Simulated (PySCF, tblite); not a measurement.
# C₄H₁₄OSi₂: geometry, infrared bands, NMR shifts, electronic excitations and core binding energies

Aim: predict the infrared bands, NMR shifts, electronic excitations and core binding energies of C₄H₁₄OSi₂ (`C[SiH](C)O[SiH](C)C`).

Programs: tblite 0.8.0 and PySCF 2.14.0, with density-fitted response routines of our own. Each step states its level of theory. These are calculated values for one molecule in the gas phase, unless marked as measured. Atoms are numbered from 0 throughout.

## 1. Starting geometry

21 atoms, charge 0, multiplicity 1; geometry from: force field or distance geometry start.

Bonds of the start (Å): C0–Si1 1.90, Si1–C2 1.90, Si1–O3 1.62, O3–Si4 1.62, Si4–C5 1.91, Si4–C6 1.90, C0–H7 1.09, C0–H8 1.08, C0–H9 1.08, Si1–H10 1.48, C2–H11 1.09, C2–H12 1.07, C2–H13 1.09, Si4–H14 1.47, C5–H15 1.08, C5–H16 1.08, C5–H17 1.08, C6–H18 1.09, C6–H19 1.08, C6–H20 1.09.

## 2. Geometry optimisation with GFN2-xTB

The job: settings as JSON, then the geometry in Å.

```
{"job": {"kind": "relax", "xc": "GFN2-xTB", "basis": "xTB"}, "charge": 0, "multiplicity": 1}
C      1.906000     1.633000     1.022900
Si     1.254800    -0.139600     1.198200
C      2.144800    -1.290000    -0.029400
O     -0.344700    -0.159000     0.922500
Si    -1.727300     0.030500     0.102500
C     -1.494200     1.354900    -1.253100
C     -2.212900    -1.626500    -0.689700
H      1.336500     2.323100     1.654100
H      2.945800     1.714800     1.312500
H      1.805400     1.981900     0.001900
H      1.370600    -0.637400     2.583000
H      1.755900    -2.305800     0.040900
H      3.200400    -1.316700     0.158000
H      1.988000    -0.956000    -1.059700
H     -2.689300     0.462400     1.123500
H     -0.779900     1.038000    -1.995700
H     -2.422400     1.583900    -1.752400
H     -1.119100     2.276700    -0.822600
H     -2.262600    -2.407400     0.072800
H     -1.491900    -1.945100    -1.433000
H     -3.190700    -1.564800    -1.158500
```

On the command line:

```bash
$ OMP_NUM_THREADS=1 python probes_run.py task.json out
```

This one command runs all jobs of the session in turn.

**Question.** This job is followed by: GFN2-xTB harmonic vibrations, gas phase; PBE0-D3(BJ)/def2-SVP geometry optimisation, gas phase; GIAO PBE0/pcSseg-1 NMR shielding, non-relativistic, gas phase; TDDFT PBE0/def2-SVPD, vertical, gas phase, core orbitals frozen in the response; GIAO HF/pcSseg-1 NMR shielding, non-relativistic, gas phase; delta-SCF UKS SCAN, pcX-2 on the ionised atom, pcseg-1 elsewhere, spin-free X2C. What will the session give for the following? strongest single infrared mode (GFN2-xTB); zero-point energy (GFN2-xTB); point group; rotational constants (main isotopes); 13C shifts against TMS (PBE0/pcSseg-1, means over atoms taken as alike); 1H shifts against TMS (PBE0/pcSseg-1, means over atoms taken as alike); 29Si shifts against TMS (PBE0/pcSseg-1, means over atoms taken as alike); 17O shifts against H2O (PBE0/pcSseg-1); lowest singlet (PBE0/def2-SVPD); brightest single state of those computed; lowest triplet; vertical ionisation energy (ΔSCF); C1s binding energies, SCAN/pcX-2; Si1s binding energies, SCAN/pcX-2; Si2p binding energies, SCAN/pcX-2; O1s binding energies, SCAN/pcX-2; range of the shift of O3.

The runs gave:

```
                                                                quantity                        value
                               strongest single infrared mode (GFN2-xTB)        1055 cm⁻¹, 879 km/mol
                                            zero-point energy (GFN2-xTB)               105.5 kcal/mol
                                                             point group                           C1
                                    rotational constants (main isotopes)         2.40, 1.11, 0.94 GHz
 13C shifts against TMS (PBE0/pcSseg-1, means over atoms taken as alike)                      2.3 ppm
  1H shifts against TMS (PBE0/pcSseg-1, means over atoms taken as alike)               4.98, 0.18 ppm
29Si shifts against TMS (PBE0/pcSseg-1, means over atoms taken as alike)                      1.9 ppm
                                  17O shifts against H2O (PBE0/pcSseg-1)                     61.9 ppm
                                         lowest singlet (PBE0/def2-SVPD)  7.40 eV (168 nm), f = 0.054
                                brightest single state of those computed  state 8, 8.18 eV, f = 0.080
                                                          lowest triplet                      7.28 eV
                                       vertical ionisation energy (ΔSCF)                      9.62 eV
                                        C1s binding energies, SCAN/pcX-2                 C0 290.01 eV
                                       Si1s binding energies, SCAN/pcX-2               Si1 1846.66 eV
                                       Si2p binding energies, SCAN/pcX-2                Si1 106.91 eV
                                        O1s binding energies, SCAN/pcX-2                 O3 537.11 eV
                                                range of the shift of O3             35.8 to 61.9 ppm
```

Relaxing lowered the energy by 0.015 eV in 11 steps; the close pair that moved most is C2–H12, from 1.072 to 1.086 Å (GFN2-xTB). All 57 modes are real, so the xTB geometry is a minimum. The strongest single mode, at 1055 cm⁻¹, moves mainly O3. Unscaled tight-binding wavenumbers are off by several per cent, some by more. Its intensities can rank the bands wrongly. Over 16 steps the energy fell by 0.178 eV; of the close pairs, O3–Si4 changed most, 1.628 to 1.663 Å (PBE0/def2-SVP). No frequency check was run at this level, so the end point may be a saddle. At PBE0/pcSseg-1: Shielding is most anisotropic at Si1, Si4 (span 81 ppm, paramagnetic term -532 ppm). The first singlet state (HOMO→LUMO 0.96) lies at 7.40 eV and is bright; of the 10 states computed, the strongest absorption comes from states 7 to 8 together at 8.18 eV. The lowest triplet lies 0.12 eV below the lowest singlet (triplets in Tamm-Dancoff, singlets in full TDDFT). ΔSCF puts the ionisation energy at 9.62 eV, 1.65 eV above −ε(HOMO). At SCAN/pcX-2 the measured binding energy compared here is missed by +0.08 eV. Across the 2 runs the shift of O3 moves most, between 35.8 (HF/pcSseg-1) and 61.9 ppm (PBE0/pcSseg-1).

**Sources of the measured values.**

From Motozaki, Otsuka, Endo, Chong, Polym. J. 2004, 36, 600, for the gas: Si2p binding energy of Si1 106.83 eV.

Cost: 5 of the runs behind this (PySCF; inputs of 21 atoms) took 34 s to 8.6 min of wall time each (median 2.5 min), on one thread (processor not recorded). Among them: HF/pcSseg-1 NMR shielding, 34 s; PBE0/pcSseg-1 NMR shielding, 55 s; PBE0-D3(BJ)/def2-SVP geometry optimisation, 5.8 min; TDDFT PBE0/def2-SVPD, 8.6 min. This isn't a like-for-like benchmark.
